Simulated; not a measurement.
# TiO2 (P1): projected density of states, by script

Wanted for TiO2 (P1): a projected density of states.

Program: an electronic-structure code through its Python package. Level of theory: DFT LDA, plane waves, PAW. These are calculated values, not measurements.

## (1) Starting point

It takes space group P1 (No. 1, triclinic). The conventional cell has a = 2.968 Å, b = 4.708 Å, c = 7.241 Å, α = 88.08°, β = 78.18°, γ = 90.00°. Around Ti (site symmetry 1) lie 6 O at 1.95 to 1.98 Å. Ti (site symmetry 1) has 6 O at 1.96 to 1.97 Å as nearest neighbours. Around O (site symmetry 1) lie 3 Ti at 1.96 Å. O (site symmetry 1) has 3 Ti at 1.95 to 1.98 Å as nearest neighbours. Around O (site symmetry 1) lie 3 Ti at 1.97 Å. Only part of the 9 independent sites is listed.

The script holds or builds the structure itself.

## (2) The code

pdos_tio2.py reads:

```python
'''Which atoms and shells make the states of TiO2.'''

import dft as az
import numpy as np

XC = 'lda'
KSPACING = 0.32
MAX_ITERATIONS = 200
N_EMPTY = 6


def main() -> None:
    crystal = (
        az.Lattice.of((2.96826, 0.0, 0.0), (0.00021, 4.70761, 0.0), (1.48357, 0.24235, 7.08346))
        .atom('Ti', (0.66171, 0.52047, 0.6845))
        .atom('Ti', (0.34464, 0.48026, 0.31696))
        .atom('Ti', (0.00337, 0.00039, 0.0007))
        .atom('O', (0.56803, 0.8153, 0.87283))
        .atom('O', (0.22941, 0.70301, 0.54951))
        .atom('O', (0.9065, 0.69184, 0.19517))
        .atom('O', (0.10124, 0.30895, 0.80624))
        .atom('O', (0.77793, 0.29773, 0.45188))
        .atom('O', (0.44004, 0.18544, 0.12854))
    )

    calculation = crystal.calculation()
    calculation = calculation.functional(XC)
    calculation = calculation.kpoints(spacing=KSPACING)
    calculation = calculation.occupations(az.OccupationsMethod.FIXED).scf(max_iterations=MAX_ITERATIONS, extra_bands=N_EMPTY)
    calculation = calculation.density_of_states(projected=True, method='smearing', broadening_width=0.15, energy_step=0.1)
    def show(event):
        row = event['data']
        if event['event'] == 'scf_iter' and row.get('harris_foulkes_ev') is not None:
            print(f'  iteration {row["iter"]:3d}  Harris-Foulkes {row["harris_foulkes_ev"]:.5f} eV  residual {row["dr2_ev"]:.2e}')


    res = calculation.session().plan().execute(on_event=show)
    rep = res.report

    dos = res.density_of_states()
    energy = np.asarray(dos.energies_ev) - dos.fermi_ev
    curves = {}
    for site in res.projected_density_of_states().sites:
        for shell in site.shells:
            weight = sum(np.sum(curve.g_bin_mean_per_ev, axis=0) for curve in shell.curves)
            name = f'{site.species} {shell.label}'
            curves[name] = curves.get(name, 0) + weight

    print('E-EF   ' + ' '.join(f'{name:>8s}' for name in curves))
    for e in np.arange(-6, 6 + 0.1, 1.0):
        print(f'{e:5.1f}  ' + ' '.join(f'{np.interp(e, energy, g):8.3f}' for g in curves.values()))


if __name__ == '__main__':
    main()
```

## (3) Launch

Command:

```bash
$ python pdos_tio2.py
```

What it wrote:

```text
DeckWarning: basis.ecutwfc = 420 eV, auto-derived from the records' recommended cutoffs: set by Ti (normal level)
  iteration   1  Harris-Foulkes -10695.24851 eV  residual 4.71e-01
  iteration   2  Harris-Foulkes -10695.17783 eV  residual 1.19e-01
  iteration   3  Harris-Foulkes -10695.15673 eV  residual 9.79e-03
  iteration   4  Harris-Foulkes -10695.15406 eV  residual 5.21e-04
  iteration   5  Harris-Foulkes -10695.15406 eV  residual 3.28e-04
  iteration   6  Harris-Foulkes -10695.15400 eV  residual 2.11e-05
  iteration   7  Harris-Foulkes -10695.15401 eV  residual 6.67e-06
  iteration   8  Harris-Foulkes -10695.15401 eV  residual 7.22e-07
  iteration   9  Harris-Foulkes -10695.15401 eV  residual 1.36e-07
  iteration  10  Harris-Foulkes -10695.15401 eV  residual 2.56e-08
E-EF      Ti 3S    Ti 4S    Ti 3P    Ti 3D     O 2S     O 2P
 -6.0     0.000    0.000    0.000    0.000    0.000    0.000
 -5.0     0.042    0.105    0.011    0.547    0.024    1.454
 -4.0     0.032    0.151    0.107    2.760    0.046    7.839
 -3.0     0.038    0.120    0.035    1.046    0.110    4.722
 -2.0     0.015    0.059    0.082    1.071    0.103    7.446
 -1.0     0.005    0.018    0.032    0.630    0.044    6.568
  0.0     0.000    0.001    0.001    0.020    0.002    0.629
  1.0     0.000    0.000    0.000    0.000    0.000    0.000
  2.0     0.000    0.001    0.000    0.038    0.000    0.003
  3.0     0.002    0.072    0.004    8.642    0.047    1.287
  4.0     0.000    0.000    0.000    0.007    0.000    0.002
  5.0     0.000    0.000    0.000    0.000    0.000    0.000
  6.0     0.000    0.000    0.000    0.000    0.000    0.000
```

(Warnings from the package without file and line.)

It took 17 s on 1 thread of Intel Xeon Platinum 8488C (Sapphire Rapids), shared host; peak memory 0.49 GiB.

Lines on the test bed's own set-up are left out of the output.

## (4) What the engine kept of the run

From the engine's report, whether the script printed it or not:

```
                                                                  item         value
                                                     SCF cycles in all            10
                                                       k-points solved            53
                                                           plane waves          1911
                                                                 bands            42
                                                     valence electrons            72
                                                      free energy (eV)  -10695.15401
                                                      Fermi level (eV)         7.539
lowest empty less highest filled level on the mesh, by band count (eV)         2.220
```

## (5) The density of states that the run wrote

From dos.tsv among the run's results, states per cell in windows of 2 eV from the Fermi level (on a coarse mesh the curve is spiky, and it ends where the bands solved end):

```
from  to  states
 -10  -8    0.00
  -8  -6    0.00
  -6  -4    7.40
  -4  -2   14.42
  -2   0   14.10
   0   2    0.08
   2   4   12.00
```

## (6) What came out

| quantity | value |
| --- | --- |
| free energy | -10695.1540 eV (-1188.3504 eV/atom) |
| gap on the mesh | 2.22 eV |

In words: On the mesh the gap is 2.22 eV; the true edges may lie between its points. Semilocal functionals usually give gaps below the measured ones. Notes:
- The run is spin-unpolarised.
- Along an axis with an odd division the mesh misses the point at one half; a gap read on a finite mesh is an upper bound on this functional's gap.
- Within a few hundredths of an angstrom the cell has the higher group C2/m; the lower one is a small distortion.
- The crystal has a gap of about 2.22 eV on the mesh; any density of states at or just above the Fermi level is the tail of the broadening.
- The structure comes from a database of computed cells and needn't be a stable or known phase.
- Curves are summed over the cell's atoms. Only shells that the potentials hold have channels, so projections don't add up to the total, least of all where a shell is missing (p of most metals); heights and places of peaks move with the mesh.
- The computed bands are complete only to about 3.0 eV above the Fermi level; beyond that the density of states is undercounted.
